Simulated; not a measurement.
# OH on Cs (110), part 2 of 4

This session takes Cs and sets out to find where and how strongly OH adsorbs.

DFT PBE, scalar-relativistic, plane waves, PAW. Earlier steps stand in the parts before.

## 3. Start: OH, hollow (nearest Cs)

input.yaml: that of step 2 with these lines changed.

```diff
@@ -8,4 +8,4 @@
     - { symbol: Cs, position: [0.0, 0.0, 0.5199563366] }
-    - { symbol: O, position: [0.0, 0.0, 0.6507239426] }
-    - { symbol: H, position: [0.0455523051, 0.0543490316, 0.6878450695] }
+    - { symbol: O, position: [0.3333333333, 0.3333333333, 0.5874492946] }
+    - { symbol: H, position: [0.3326284354, 0.4057195339, 0.6245704214] }
 basis:
```

Started as:

```sh
$ dft run input.yaml --threads 1 --pin off --max-ram 3072MiB --backend cpu --events-out ev --progress --plain --runs-dir out
```

Log:

```text
Warning: RAYON_NUM_THREADS=1 ignored (pool sized by the plan → 1); use --threads N
Engine: dft, aarch64-unknown-linux-gnu
Pseudopotentials: kind: paw
Pseudopotential: Cs, paw, valence charge 9, recommended cutoff 420 eV (normal), Cs.paw
Pseudopotential: O, paw, valence charge 6, recommended cutoff 420 eV (normal), O.paw
Pseudopotential: H, paw, valence charge 1, recommended cutoff 420 eV (normal), H.paw
Functional definition: PBE
  parameter kappa = 0.804
  parameter beta = 0.06672455060314922
  exchange = pbe_x(kappa = kappa, mu = beta*pi^2/3)
  correlation = pbe_c(beta = beta)
Crystal: 4 atoms, lattice volume = 723.773 Å³
Basis set: ecut = 420 eV, 14155 PW (Γ), exchange–correlation on 80×80×320 points (8 copies of the dense FFT grid, shifted against one another)
Bands: 17, of which v1, the nominal top of the filled ones, is band 13 counted from 1 (12 counted from 0)
Symmetry: 1 space group operations
Space group: P1 (ITA 1), of the structure as read, at distance tolerance 9.0e-5 Å
k-points: 13 of 25 (time reversal used)
Non-local potential: Cs, projectors of the file, l = 0: 3, l = 1: 2, l = 2: 2, l = 3: 2
Non-local potential: O, projectors of the file, l = 0: 2, l = 1: 2, l = 2: 1
Non-local potential: H, projectors of the file, l = 0: 2, l = 1: 1
PAW form: soft (Blöchl's): semilocal exchange-correlation on the pseudo side does not see the compensation charge
PAW one-centre angular grid: Cs, 194 points (default); XC on 64 Gauss nodes
PAW one-centre angular grid: O, 110 points (default); XC on 64 Gauss nodes
PAW one-centre angular grid: H, 110 points (default); XC on 64 Gauss nodes
Initial density: superposition of atomic densities (neutral atoms: chi_scale 0, normalization atom), corrected by the library's trained network
Initial wavefunctions: pseudopotential atomic-orbital guess
Functional: x = pbe(κ = 0.804, μ = 0.2195149727645171), c = pbe(β = 0.06672455060314922)
SCF iter   1: F=—  HF=-11924.546843 eV  |F-HF|=—  |Δ(HF+E_count)|=         —  Δρ=3.75e-3  dr2=3.54e-1  ethr=1.77e-3  p=-0.446 e·Å  D=-1.11e-1 V/Å  ΔV_dip=2.64 eV  dr2_dipole=2.95e-2  V_vac-E_F(+/−)=4.62/1.97 eV  ⟨swp⟩=11.5  Hψ=1866  notcnv=0
efield: sawtooth ramp at fractional position 0.9716 (placed from the atoms, in the widest stretch of the axis that holds none; the zero of the levels goes with the place), width 0.0400; the density the first Hamiltonian is built on has a dipole p = -0.446 e·Å; the dipole correction subtracts the counter field D = -1.11e-1 V/Å, which shifts the + side's vacuum level by +2.64 eV against the − side's; the planar-averaged density in the ramp window peaks in size at 4.9e-6 e/Å³
preconditioner: auto → LDOS  [insulator: Δε(μ)=0.203 eV  Ē_g=3.012 eV  σ=0.100 eV  W_gap=0.81  n_scr=46 (ndim 8)  ℏωp=3.7 eV  f_vac=0.612  D(μ)=1.45/eV (n_scr^D=4)  ε∞_Penn≈2.5  β→1.0]
SCF iter   2: F=—  HF=-11924.527034 eV  |F-HF|=—  |Δ(HF+E_count)|=   1.98e-2  Δρ=9.69e-3  dr2=1.97e0  ethr=1.42e-3  p=-0.517 e·Å  D=-1.29e-1 V/Å  ΔV_dip=3.07 eV  dr2_dipole=4.32e-1  V_vac-E_F(+/−)=4.99/1.93 eV  ⟨swp⟩=2.2  Hψ=429  notcnv=0  defer=2  recentre
SCF iter   3: F=—  HF=-11924.518483 eV  |F-HF|=—  |Δ(HF+E_count)|=   8.55e-3  Δρ=2.47e-3  dr2=1.74e-1  ethr=1.42e-3  p=-0.460 e·Å  D=-1.15e-1 V/Å  ΔV_dip=2.73 eV  dr2_dipole=2.50e-2  V_vac-E_F(+/−)=4.77/2.04 eV  ⟨swp⟩=2.0  Hψ=324  notcnv=0  defer=2
SCF iter   4: F=—  HF=-11924.498917 eV  |F-HF|=—  |Δ(HF+E_count)|=   1.96e-2  Δρ=1.73e-3  dr2=6.88e-2  ethr=6.98e-4  p=-0.499 e·Å  D=-1.25e-1 V/Å  ΔV_dip=2.96 eV  dr2_dipole=9.77e-3  V_vac-E_F(+/−)=4.99/2.03 eV  ⟨swp⟩=1.2  Hψ=256  notcnv=0  defer=2
SCF iter   5: F=—  HF=-11924.494293 eV  |F-HF|=—  |Δ(HF+E_count)|=   4.62e-3  Δρ=9.02e-4  dr2=2.38e-2  ethr=2.75e-4  p=-0.518 e·Å  D=-1.30e-1 V/Å  ΔV_dip=3.07 eV  dr2_dipole=6.75e-3  V_vac-E_F(+/−)=5.07/2.00 eV  ⟨swp⟩=1.0  Hψ=243  notcnv=0  defer=2
SCF iter   6: F=—  HF=-11924.493975 eV  |F-HF|=—  |Δ(HF+E_count)|=   3.18e-4  Δρ=4.61e-4  dr2=5.52e-3  ethr=9.51e-5  p=-0.514 e·Å  D=-1.29e-1 V/Å  ΔV_dip=3.05 eV  dr2_dipole=1.57e-3  V_vac-E_F(+/−)=5.06/2.01 eV  ⟨swp⟩=1.0  Hψ=219  notcnv=0  defer=2
SCF iter   7: F=—  HF=-11924.493786 eV  |F-HF|=—  |Δ(HF+E_count)|=   1.90e-4  Δρ=9.67e-5  dr2=2.48e-4  ethr=2.21e-5  p=-0.510 e·Å  D=-1.28e-1 V/Å  ΔV_dip=3.02 eV  dr2_dipole=8.12e-5  V_vac-E_F(+/−)=5.05/2.03 eV  ⟨swp⟩=1.0  Hψ=221  notcnv=0  defer=2
SCF iter   8: F=-11924.493778 eV  HF=-11924.493782 eV  |F-HF|=4.55e-6  |Δ(HF+E_count)|=   3.44e-6  Δρ=1.85e-5  dr2=6.43e-6  ethr=9.00e-8  p=-0.509 e·Å  D=-1.27e-1 V/Å  ΔV_dip=3.02 eV  dr2_dipole=2.42e-6  V_vac-E_F(+/−)=5.05/2.04 eV  ⟨swp⟩=11.1  Hψ=1322  notcnv=0
SCF 1 converged in 8 iterations: F = -11924.493778 eV  dr2 = 6.43e-6
relax step   1: F+E_penalty+E_count = -11924.49377756 eV  Δ(F+E_penalty+E_count) = +0.000e0 eV  max|allowed force component| = 1.211e0 eV/Å  Δτ_max = 0.0000 Å  (8 SCF iters, dr2 threshold 2.25e-5 eV, accepted)
Initial density: handed on by an earlier stage of this run
Initial wavefunctions: those handed on with the density
iter 1 solved again at ethr=1.28e-3 eV; its pass at ethr=3.10e-3 eV (dr2=3.21e-1 eV) is discarded
SCF iter   1: F=—  HF=-11924.955028 eV  |F-HF|=—  |Δ(HF+E_count)|=         —  Δρ=8.15e-3  dr2=3.21e-1  ethr=1.28e-3  p=-0.509 e·Å  D=-1.27e-1 V/Å  ΔV_dip=3.02 eV  dr2_dipole=6.06e-3  V_vac-E_F(+/−)=5.05/2.03 eV  ⟨swp⟩=1.1  Hψ=1313  notcnv=0
efield: sawtooth ramp at fractional position 0.9716 (handed on by an earlier solve), width 0.0400; the density the first Hamiltonian is built on has a dipole p = -0.509 e·Å; the dipole correction subtracts the counter field D = -1.27e-1 V/Å, which shifts the + side's vacuum level by +3.02 eV against the − side's; the planar-averaged density in the ramp window peaks in size at 1.5e-6 e/Å³
preconditioner: auto → LDOS  [insulator: Δε(μ)=0.201 eV  Ē_g=2.802 eV  σ=0.100 eV  W_gap=0.81  n_scr=46 (ndim 8)  ℏωp=3.7 eV  f_vac=0.599  D(μ)=1.51/eV (n_scr^D=4)  ε∞_Penn≈2.7  β→1.0]
SCF iter   2: F=—  HF=-11924.900075 eV  |F-HF|=—  |Δ(HF+E_count)|=   5.50e-2  Δρ=3.77e-3  dr2=1.12e-1  ethr=1.28e-3  p=-0.355 e·Å  D=-8.89e-2 V/Å  ΔV_dip=2.11 eV  dr2_dipole=2.72e-3  V_vac-E_F(+/−)=4.13/2.02 eV  ⟨swp⟩=3.1  Hψ=453  notcnv=0
SCF iter   3: F=—  HF=-11924.872354 eV  |F-HF|=—  |Δ(HF+E_count)|=   2.77e-2  Δρ=1.11e-3  dr2=8.69e-3  ethr=4.46e-4  p=-0.430 e·Å  D=-1.07e-1 V/Å  ΔV_dip=2.55 eV  dr2_dipole=5.50e-5  V_vac-E_F(+/−)=4.59/2.04 eV  ⟨swp⟩=2.0  Hψ=411  notcnv=0
SCF iter   4: F=—  HF=-11924.870982 eV  |F-HF|=—  |Δ(HF+E_count)|=   1.37e-3  Δρ=1.76e-4  dr2=4.46e-4  ethr=3.48e-5  p=-0.415 e·Å  D=-1.04e-1 V/Å  ΔV_dip=2.46 eV  dr2_dipole=2.25e-5  V_vac-E_F(+/−)=4.52/2.06 eV  ⟨swp⟩=2.0  Hψ=360  notcnv=0
SCF iter   5: F=—  HF=-11924.871008 eV  |F-HF|=—  |Δ(HF+E_count)|=   2.67e-5  Δρ=8.85e-5  dr2=1.33e-4  ethr=1.78e-6  p=-0.416 e·Å  D=-1.04e-1 V/Å  ΔV_dip=2.46 eV  dr2_dipole=8.15e-6  V_vac-E_F(+/−)=4.53/2.06 eV  ⟨swp⟩=2.0  Hψ=383  notcnv=0
SCF iter   6: F=-11924.870986 eV  HF=-11924.871014 eV  |F-HF|=2.79e-5  |Δ(HF+E_count)|=   5.95e-6  Δρ=3.64e-5  dr2=3.22e-5  ethr=3.66e-7  p=-0.416 e·Å  D=-1.04e-1 V/Å  ΔV_dip=2.46 eV  dr2_dipole=4.60e-6  V_vac-E_F(+/−)=4.53/2.07 eV  ⟨swp⟩=8.7  Hψ=1338  notcnv=0
SCF 2 converged in 6 iterations: F = -11924.870986 eV  dr2 = 3.22e-5
relax step   2: F+E_penalty+E_count = -11924.87098635 eV  Δ(F+E_penalty+E_count) = -3.772e-1 eV  max|allowed force component| = 8.354e-1 eV/Å  Δτ_max = 0.1901 Å  (6 SCF iters, dr2 threshold 9.16e-5 eV, accepted)
iter 1 solved again at ethr=7.85e-4 eV; its pass at ethr=3.10e-3 eV (dr2=1.96e-1 eV) is discarded
SCF iter   1: F=—  HF=-11925.169878 eV  |F-HF|=—  |Δ(HF+E_count)|=         —  Δρ=6.32e-3  dr2=1.97e-1  ethr=7.85e-4  p=-0.416 e·Å  D=-1.04e-1 V/Å  ΔV_dip=2.46 eV  dr2_dipole=1.50e-2  V_vac-E_F(+/−)=4.50/2.03 eV  ⟨swp⟩=1.0  Hψ=1313  notcnv=0
efield: sawtooth ramp at fractional position 0.9716 (handed on by an earlier solve), width 0.0400; the density the first Hamiltonian is built on has a dipole p = -0.416 e·Å; the dipole correction subtracts the counter field D = -1.04e-1 V/Å, which shifts the + side's vacuum level by +2.46 eV against the − side's; the planar-averaged density in the ramp window peaks in size at 2.1e-6 e/Å³
preconditioner: auto → LDOS  [insulator: Δε(μ)=0.207 eV  Ē_g=3.035 eV  σ=0.100 eV  W_gap=0.81  n_scr=46 (ndim 8)  ℏωp=3.7 eV  f_vac=0.600  D(μ)=1.42/eV (n_scr^D=4)  ε∞_Penn≈2.4  β→1.0]
SCF iter   2: F=—  HF=-11925.157928 eV  |F-HF|=—  |Δ(HF+E_count)|=   1.19e-2  Δρ=4.23e-3  dr2=1.60e-1  ethr=7.85e-4  p=-0.244 e·Å  D=-6.09e-2 V/Å  ΔV_dip=1.44 eV  dr2_dipole=6.57e-4  V_vac-E_F(+/−)=3.49/2.04 eV  ⟨swp⟩=3.0  Hψ=458  notcnv=0  defer=1
SCF iter   3: F=—  HF=-11925.117479 eV  |F-HF|=—  |Δ(HF+E_count)|=   4.04e-2  Δρ=1.89e-3  dr2=2.47e-2  ethr=6.39e-4  p=-0.327 e·Å  D=-8.17e-2 V/Å  ΔV_dip=1.94 eV  dr2_dipole=1.23e-3  V_vac-E_F(+/−)=4.00/2.06 eV  ⟨swp⟩=2.0  Hψ=395  notcnv=0  defer=2
SCF iter   4: F=—  HF=-11925.111886 eV  |F-HF|=—  |Δ(HF+E_count)|=   5.59e-3  Δρ=2.55e-4  dr2=4.27e-4  ethr=9.88e-5  p=-0.301 e·Å  D=-7.52e-2 V/Å  ΔV_dip=1.78 eV  dr2_dipole=1.19e-4  V_vac-E_F(+/−)=3.86/2.07 eV  ⟨swp⟩=2.0  Hψ=396  notcnv=0
SCF iter   5: F=—  HF=-11925.111875 eV  |F-HF|=—  |Δ(HF+E_count)|=   1.09e-5  Δρ=4.44e-5  dr2=4.51e-5  ethr=1.71e-6  p=-0.294 e·Å  D=-7.34e-2 V/Å  ΔV_dip=1.74 eV  dr2_dipole=6.05e-6  V_vac-E_F(+/−)=3.82/2.08 eV  ⟨swp⟩=2.0  Hψ=419  notcnv=0
SCF iter   6: F=-11925.111882 eV  HF=-11925.111883 eV  |F-HF|=4.39e-7  |Δ(HF+E_count)|=   7.43e-6  Δρ=1.90e-5  dr2=7.05e-6  ethr=1.74e-7  p=-0.292 e·Å  D=-7.30e-2 V/Å  ΔV_dip=1.73 eV  dr2_dipole=9.81e-9  V_vac-E_F(+/−)=3.81/2.08 eV  ⟨swp⟩=12.3  Hψ=1293  notcnv=0
SCF 3 converged in 6 iterations: F = -11925.111882 eV  dr2 = 7.05e-6
relax step   3: F+E_penalty+E_count = -11925.11188235 eV  Δ(F+E_penalty+E_count) = -2.409e-1 eV  max|allowed force component| = 6.254e-1 eV/Å  Δτ_max = 0.1933 Å  (6 SCF iters, dr2 threshold 4.36e-5 eV, accepted)
[... from here on, the SCF cycles and remarks between the steps are left out ...]
relax step   4: F+E_penalty+E_count = -11925.19999700 eV  Δ(F+E_penalty+E_count) = -8.811e-2 eV  max|allowed force component| = 5.572e-1 eV/Å  Δτ_max = 0.1920 Å  (6 SCF iters, dr2 threshold 1.00e-4 eV, accepted)
relax step   5: F+E_penalty+E_count = -11925.25972124 eV  Δ(F+E_penalty+E_count) = -5.972e-2 eV  max|allowed force component| = 4.660e-1 eV/Å  Δτ_max = 0.1952 Å  (6 SCF iters, dr2 threshold 1.00e-4 eV, accepted)
relax step   6: F+E_penalty+E_count = -11925.29064644 eV  Δ(F+E_penalty+E_count) = -3.093e-2 eV  max|allowed force component| = 3.924e-1 eV/Å  Δτ_max = 0.1929 Å  (6 SCF iters, dr2 threshold 1.00e-4 eV, accepted)
relax step   7: F+E_penalty+E_count = -11925.32254346 eV  Δ(F+E_penalty+E_count) = -3.190e-2 eV  max|allowed force component| = 5.661e-1 eV/Å  Δτ_max = 0.1972 Å  (6 SCF iters, dr2 threshold 1.00e-4 eV, accepted)
relax step   8: F+E_penalty+E_count = -11925.35692238 eV  Δ(F+E_penalty+E_count) = -3.438e-2 eV  max|allowed force component| = 9.818e-1 eV/Å  Δτ_max = 0.1950 Å  (6 SCF iters, dr2 threshold 1.00e-4 eV, accepted)
relax step   9: F+E_penalty+E_count = -11925.39214497 eV  Δ(F+E_penalty+E_count) = -3.522e-2 eV  max|allowed force component| = 8.509e-1 eV/Å  Δτ_max = 0.1516 Å  (6 SCF iters, dr2 threshold 1.00e-4 eV, accepted)
relax step  10: F+E_penalty+E_count = -11925.41714627 eV  Δ(F+E_penalty+E_count) = -2.500e-2 eV  max|allowed force component| = 5.284e-1 eV/Å  Δτ_max = 0.2000 Å  (6 SCF iters, dr2 threshold 1.00e-4 eV, accepted)
relax step  11: F+E_penalty+E_count = -11925.44292371 eV  Δ(F+E_penalty+E_count) = -2.578e-2 eV  max|allowed force component| = 5.518e-2 eV/Å  Δτ_max = 0.1954 Å  (5 SCF iters, dr2 threshold 1.00e-4 eV, accepted)
relax step  12: F+E_penalty+E_count = -11925.44293426 eV  Δ(F+E_penalty+E_count) = -1.056e-5 eV  max|allowed force component| = 5.641e-2 eV/Å  Δτ_max = 0.0000 Å  (6 SCF iters, accepted)
relax step  13: F+E_penalty+E_count = -11925.46854749 eV  Δ(F+E_penalty+E_count) = -2.561e-2 eV  max|allowed force component| = 1.064e-1 eV/Å  Δτ_max = 0.1953 Å  (9 SCF iters, accepted)
relax step  14: F+E_penalty+E_count = -11925.49712015 eV  Δ(F+E_penalty+E_count) = -2.857e-2 eV  max|allowed force component| = 1.101e-1 eV/Å  Δτ_max = 0.1923 Å  (6 SCF iters, dr2 threshold 1.13e-5 eV, accepted)
relax step  15: F+E_penalty+E_count = -11925.53154493 eV  Δ(F+E_penalty+E_count) = -3.442e-2 eV  max|allowed force component| = 1.267e-1 eV/Å  Δτ_max = 0.1957 Å  (6 SCF iters, dr2 threshold 1.21e-5 eV, accepted)
relax step  16: F+E_penalty+E_count = -11925.57110605 eV  Δ(F+E_penalty+E_count) = -3.956e-2 eV  max|allowed force component| = 1.507e-1 eV/Å  Δτ_max = 0.1935 Å  (6 SCF iters, dr2 threshold 1.61e-5 eV, accepted)
relax step  17: F+E_penalty+E_count = -11925.61799115 eV  Δ(F+E_penalty+E_count) = -4.689e-2 eV  max|allowed force component| = 2.524e-1 eV/Å  Δτ_max = 0.1948 Å  (6 SCF iters, dr2 threshold 2.27e-5 eV, accepted)
relax step  18: F+E_penalty+E_count = -11925.66977904 eV  Δ(F+E_penalty+E_count) = -5.179e-2 eV  max|allowed force component| = 2.995e-1 eV/Å  Δτ_max = 0.1939 Å  (6 SCF iters, dr2 threshold 6.37e-5 eV, accepted)
relax step  19: F+E_penalty+E_count = -11925.72674247 eV  Δ(F+E_penalty+E_count) = -5.696e-2 eV  max|allowed force component| = 3.594e-1 eV/Å  Δτ_max = 0.2000 Å  (6 SCF iters, dr2 threshold 8.97e-5 eV, accepted)
relax step  20: F+E_penalty+E_count = -11925.78356361 eV  Δ(F+E_penalty+E_count) = -5.682e-2 eV  max|allowed force component| = 3.090e-1 eV/Å  Δτ_max = 0.1942 Å  (6 SCF iters, dr2 threshold 1.00e-4 eV, accepted)
relax step  21: F+E_penalty+E_count = -11925.82509648 eV  Δ(F+E_penalty+E_count) = -4.153e-2 eV  max|allowed force component| = 2.493e-1 eV/Å  Δτ_max = 0.1948 Å  (6 SCF iters, dr2 threshold 7.06e-5 eV, accepted)
relax step  22: F+E_penalty+E_count = -11925.83263450 eV  Δ(F+E_penalty+E_count) = -7.538e-3 eV  max|allowed force component| = 1.126e-1 eV/Å  Δτ_max = 0.1919 Å  (7 SCF iters, dr2 threshold 4.05e-5 eV, accepted)
relax step  23: F+E_penalty+E_count = -11925.83764784 eV  Δ(F+E_penalty+E_count) = -5.013e-3 eV  max|allowed force component| = 4.594e-2 eV/Å  Δτ_max = 0.1290 Å  (7 SCF iters, dr2 threshold 2.59e-6 eV, accepted)
relax step  24: F+E_penalty+E_count = -11925.83936135 eV  Δ(F+E_penalty+E_count) = -1.714e-3 eV  max|allowed force component| = 5.241e-3 eV/Å  Δτ_max = 0.0603 Å  (8 SCF iters, accepted)
relax step  25: F+E_penalty+E_count = -11925.83962435 eV  Δ(F+E_penalty+E_count) = -2.630e-4 eV  max|allowed force component| = 8.926e-3 eV/Å  Δτ_max = 0.0416 Å  (7 SCF iters, accepted)
SCF iter   1: F=—  HF=-11925.855554 eV  |F-HF|=—  |Δ(HF+E_count)|=         —  Δρ=4.63e-3  dr2=6.44e-2  ethr=2.74e-3  p=0.074 e·Å  D=1.84e-2 V/Å  ΔV_dip=-0.44 eV  dr2_dipole=3.95e-4  V_vac-E_F(+/−)=1.48/1.92 eV  ⟨swp⟩=3.5  Hψ=803  notcnv=0
efield: sawtooth ramp at fractional position 0.9716 (handed on by an earlier solve), width 0.0400; the density the first Hamiltonian is built on has a dipole p = 0.074 e·Å; the dipole correction subtracts the counter field D = 1.84e-2 V/Å, which shifts the + side's vacuum level by -0.44 eV against the − side's; the planar-averaged density in the ramp window peaks in size at 2.4e-6 e/Å³
preconditioner: auto → LDOS  [insulator: Δε(μ)=0.149 eV  Ē_g=3.727 eV  σ=0.100 eV  W_gap=0.54  n_scr=46 (ndim 8)  ℏωp=3.1 eV  f_vac=0.660  D(μ)=2.38/eV (n_scr^D=4)  ε∞_Penn≈1.7  β→1.0]
SCF iter   2: F=—  HF=-11925.844035 eV  |F-HF|=—  |Δ(HF+E_count)|=   1.15e-2  Δρ=1.29e-3  dr2=1.28e-2  ethr=2.58e-4  p=0.074 e·Å  D=1.84e-2 V/Å  ΔV_dip=-0.44 eV  dr2_dipole=1.16e-4  V_vac-E_F(+/−)=1.49/1.93 eV  ⟨swp⟩=3.0  Hψ=439  notcnv=0  defer=1
SCF iter   3: F=—  HF=-11925.840381 eV  |F-HF|=—  |Δ(HF+E_count)|=   3.65e-3  Δρ=5.88e-4  dr2=2.18e-3  ethr=5.13e-5  p=0.074 e·Å  D=1.85e-2 V/Å  ΔV_dip=-0.44 eV  dr2_dipole=5.58e-5  V_vac-E_F(+/−)=1.48/1.92 eV  ⟨swp⟩=3.0  Hψ=405  notcnv=0  defer=1
SCF iter   4: F=—  HF=-11925.839908 eV  |F-HF|=—  |Δ(HF+E_count)|=   4.73e-4  Δρ=1.05e-4  dr2=7.00e-5  ethr=8.73e-6  p=0.073 e·Å  D=1.83e-2 V/Å  ΔV_dip=-0.43 eV  dr2_dipole=9.32e-6  V_vac-E_F(+/−)=1.48/1.92 eV  ⟨swp⟩=2.0  Hψ=350  notcnv=0  defer=1
SCF iter   5: F=—  HF=-11925.839875 eV  |F-HF|=—  |Δ(HF+E_count)|=   3.32e-5  Δρ=2.00e-5  dr2=8.18e-6  ethr=2.80e-7  p=0.073 e·Å  D=1.82e-2 V/Å  ΔV_dip=-0.43 eV  dr2_dipole=1.05e-6  V_vac-E_F(+/−)=1.48/1.91 eV  ⟨swp⟩=2.0  Hψ=361  notcnv=0
SCF iter   6: F=—  HF=-11925.839879 eV  |F-HF|=—  |Δ(HF+E_count)|=   3.82e-6  Δρ=7.91e-6  dr2=1.23e-6  ethr=3.27e-8  p=0.072 e·Å  D=1.81e-2 V/Å  ΔV_dip=-0.43 eV  dr2_dipole=1.13e-7  V_vac-E_F(+/−)=1.48/1.91 eV  ⟨swp⟩=3.0  Hψ=367  notcnv=0
SCF iter   7: F=—  HF=-11925.839879 eV  |F-HF|=—  |Δ(HF+E_count)|=   2.58e-7  Δρ=3.02e-6  dr2=3.84e-7  ethr=4.93e-9  p=0.072 e·Å  D=1.81e-2 V/Å  ΔV_dip=-0.43 eV  dr2_dipole=5.42e-10  V_vac-E_F(+/−)=1.48/1.91 eV  ⟨swp⟩=2.0  Hψ=346  notcnv=0
SCF iter   8: F=-11925.839879 eV  HF=-11925.839879 eV  |F-HF|=6.88e-9  |Δ(HF+E_count)|=   5.34e-9  Δρ=8.94e-7  dr2=3.91e-8  ethr=4.00e-10  p=0.072 e·Å  D=1.81e-2 V/Å  ΔV_dip=-0.43 eV  dr2_dipole=1.69e-9  V_vac-E_F(+/−)=1.48/1.91 eV  ⟨swp⟩=6.0  Hψ=1242  notcnv=0
SCF 26 converged in 8 iterations: F = -11925.839879 eV  dr2 = 3.91e-8
relax step  26: F+E_penalty+E_count = -11925.83987903 eV  Δ(F+E_penalty+E_count) = -2.547e-4 eV  max|allowed force component| = 1.507e-2 eV/Å  Δτ_max = 0.0965 Å  (8 SCF iters, accepted)
SCF converged after 8 iterations
Free energy (F): -11925.839879 eV
Harris-Foulkes:  -11925.839879 eV  (|F-HF|=6.88e-9)
Internal energy: -11925.828138 eV  (E = F + TS)
E sigma→0 (E₀):  -11925.834009 eV
Entropy (-TS):   -0.011741 eV (-2.935 meV/atom)
Fermi energy:    -0.251839 eV
Dipole field:    D = 0.018112 V/Å  (p = 0.072444 e·Å, saw-weighted, corrected)
Work function:   Φ+ = 1.4803 eV   Φ− = 1.9097 eV
Levels:          The Fermi level and band energies are counted from a zero that moves with the ramp; work functions are not
--- Per-component energies (eV) ---
  E_band       = -291.372126
  E_kinetic    = 472.012581
  E_local      = -5823.162594  (includes V_loc(G=0)·N_el)
  E_nonlocal   = 110.113216
  E_hartree    = 2691.922027
  E_xc         = -430.237895
  E_vxc        = -356.992825  (∫ρ·V_xc dr)
  E_paw        = -10291.934934  (= ΣΔE_a)
  E_vpaw       = -77.736773  (= ΣTr[D̂ρ^β])
  E_aug_tail   = 0.001152  (compensation charges beyond the density's cutoff)
  E_efield     = 0.000656  (sawtooth field / dipole correction)
  E_vefield    = 0.560676  (∫n·V_field dr)
  E_ewald      = 1345.457653
  E_smearing   = -0.011741  (= −TS)
  E_closure    = 0.000000  (closes the sum)
  Σ components = -11925.839879   (vs F -11925.839879, Δ=0.00e0)
--- Forces (eV/Å), atoms counted from 1 ---
  atom   1  Cs     0.00164802    -0.00020361    -0.00150018
  atom   2  Cs     0.00563132     0.00016702    -0.00111089
  atom   3  O      0.00611462     0.00018045     0.01507239
  atom   4  H     -0.01346004    -0.00014820    -0.01255297
  max |Σ_I F_I| component: 9.16e-5 eV/Å
--- Band table (eV; the first three rows and the last of 13) ---
  k-point 0: bands = ["-23.9284", "-23.7991", "-19.6706", "-10.8422", "-10.7946", "-10.7796", "-10.6649", "-10.6103", "-10.4753", "-6.9425", "-3.3943", "-3.2925", "-1.2584", "-0.2837", "0.6223", "0.9887", "1.2180"]
  k-point 1: bands = ["-23.9269", "-23.7967", "-19.6808", "-10.8635", "-10.7972", "-10.7640", "-10.6735", "-10.6216", "-10.4490", "-6.9213", "-3.4766", "-3.2725", "-0.9842", "-0.0856", "0.7716", "1.1727", "1.1941"]
  k-point 2: bands = ["-23.9245", "-23.7929", "-19.6972", "-10.9039", "-10.7886", "-10.7262", "-10.6826", "-10.6541", "-10.4170", "-6.8859", "-3.5515", "-3.2815", "-0.2975", "0.3304", "0.7035", "1.0502", "1.4911"]
  k-point 12: bands = ["-23.9251", "-23.7952", "-19.6805", "-10.8783", "-10.8397", "-10.7552", "-10.7193", "-10.6253", "-10.4475", "-6.9409", "-3.4933", "-3.2747", "-0.0265", "0.6349", "0.7511", "1.2140", "1.5252"]
--- Relaxed structure (26 steps of the walk, 26 accepted, 0 SCFs on fresh bases) ---
  F+E_penalty+E_count = -11925.83987903 eV   max|allowed force component| = 1.507e-2 eV/Å
  atoms:
    - { symbol: Cs, position: [0.49999999999999994, 0.4999999999999999, 0.35855633909999995] }
    - { symbol: Cs, position: [0.18407477779346465, 0.010069154721175016, 0.4921874727633078] }
    - { symbol: O, position: [0.37648240385258924, 0.501477103395586, 0.4722438304795076] }
    - { symbol: H, position: [0.5200872059450911, 0.4977821974601185, 0.4961480338719723] }
```

It took 8.1 min on 1 thread of an Arm CPU, shared host; peak memory 0.75 GiB.

The steps of the relaxation:

```
step  E - E(step 1) (eV/cell)  largest force component (eV/Å)
   1                   0.0000                          1.2107
   2                  -0.3772                          0.8354
   3                  -0.6181                          0.6254
   4                  -0.7062                          0.5572
   5                  -0.7659                          0.4660
   6                  -0.7969                          0.3924
   7                  -0.8288                          0.5661
   8                  -0.8631                          0.9818
   9                  -0.8984                          0.8509
  10                  -0.9234                          0.5284
  11                  -0.9491                          0.0552
  12                  -0.9492                          0.0564
  13                  -0.9748                          0.1064
  14                  -1.0033                          0.1101
  15                  -1.0378                          0.1267
  16                  -1.0773                          0.1507
  17                  -1.1242                          0.2524
  18                  -1.1760                          0.2995
  19                  -1.2330                          0.3594
  20                  -1.2898                          0.3090
  21                  -1.3313                          0.2493
  22                  -1.3389                          0.1126
  23                  -1.3439                          0.0459
  24                  -1.3456                          0.0052
  25                  -1.3458                          0.0089
  26                  -1.3461                          0.0151
```

Step 1 is the start.

From the log: work function 1.48 eV (top face), 1.91 eV (bottom face); dipole along +c 0.072 e·Å per cell.

(Part 2 of 4 ends here.)
